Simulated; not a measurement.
The system is LiEuYO2.

```xyz
5
Lattice="3.0526 -1.6904 0.0000 3.0526 1.6904 0.0000 -0.6337 0.0000 8.6996" Properties=species:S:1:pos:R:3 pbc="T T T"
Eu    0.4187    0.0000    1.1441
Y     2.3503    0.0000    4.1676
O     0.3581    0.0000    5.3290
O     4.3969    0.0000    2.9394
Li    3.9073    0.0000    6.7189
```

The cell comes from a database or a generator and needn't be the stable form of this composition.

| Quantity | Value |
| --- | --- |
| Program | unnamed code |
| Task | single point |
| Functional | PBE |
| Potentials or basis | built-in PAW |
| Cutoff | 420 eV (not typed: the program's choice for these potentials) |
| k mesh | 9 × 9 × 3 |
| Occupations | fermi-dirac, width 0.05 eV |
| Spin | collinear spin, ferromagnetic start |
| Starting moments | [7.0, 0.0, 0.0, 0.0, 0.0] μB |

On this cell: pressure -0.5 GPa; largest force 0.095 eV/Å; net moment 7.71 μB per cell; site moments Eu +6.79; Y +0.02; O +0.01, -0.01; Li +0.01 μB; band gap on the k mesh none (metal or under the smearing width).

The same run follows on a disturbed copy (atoms moved at random, drawn with an rms of 0.05 Å):

```
CELL_PARAMETERS angstrom
3.05260 -1.69038 0.00000
3.05260 1.69038 0.00000
-0.63372 0.00000 8.69959
ATOMIC_POSITIONS crystal
Eu 0.06621 0.07969 0.12382
Y 0.43297 0.42385 0.47720
O 0.12259 0.11523 0.61233
O 0.74861 0.75816 0.33537
Li 0.72666 0.71539 0.76967
```

Task: What changes?

Result: The energy (extrapolated to zero smearing) moves by +2.7 meV/atom; pressure -1.0 GPa; largest force 0.239 eV/Å; net moment 7.74 μB per cell; site moments Eu +6.81; Y +0.02; O +0.01, -0.01; Li +0.01 μB; band gap on the k mesh none (metal or under the smearing width).

Forces on the atoms (eV/Å):
```
Eu   0.026 -0.016  0.237
Y    0.108  0.113 -0.047
O   -0.011  0.041 -0.219
O   -0.113 -0.139  0.058
Li  -0.010  0.001 -0.030
```

Stress tensor (GPa, compression positive):
```
-0.95  0.09  0.34
 0.09 -0.87  0.41
 0.34  0.41 -1.24
```

Caveats: spin-orbit coupling is left out, which moves the levels of the heavy elements; a cell with one magnetic atom can't hold antiferromagnetic order, which such compounds often take; without U or exact exchange the f levels are misplaced, which can close gaps and shift moments and volumes.

Timing: of two timed runs behind this (PBE single point; inputs of 5 atoms), the shorter needed 38 s of wall time and the longer 74 s, on 2 threads of Arm Neoverse V2. Launch command: `dft run input.yaml --threads 2 --pin off --max-ram 5120MiB --backend cpu --events-out ev --progress --plain --runs-dir out`. The hosts were shared, so the times are rough. The program was a development build.
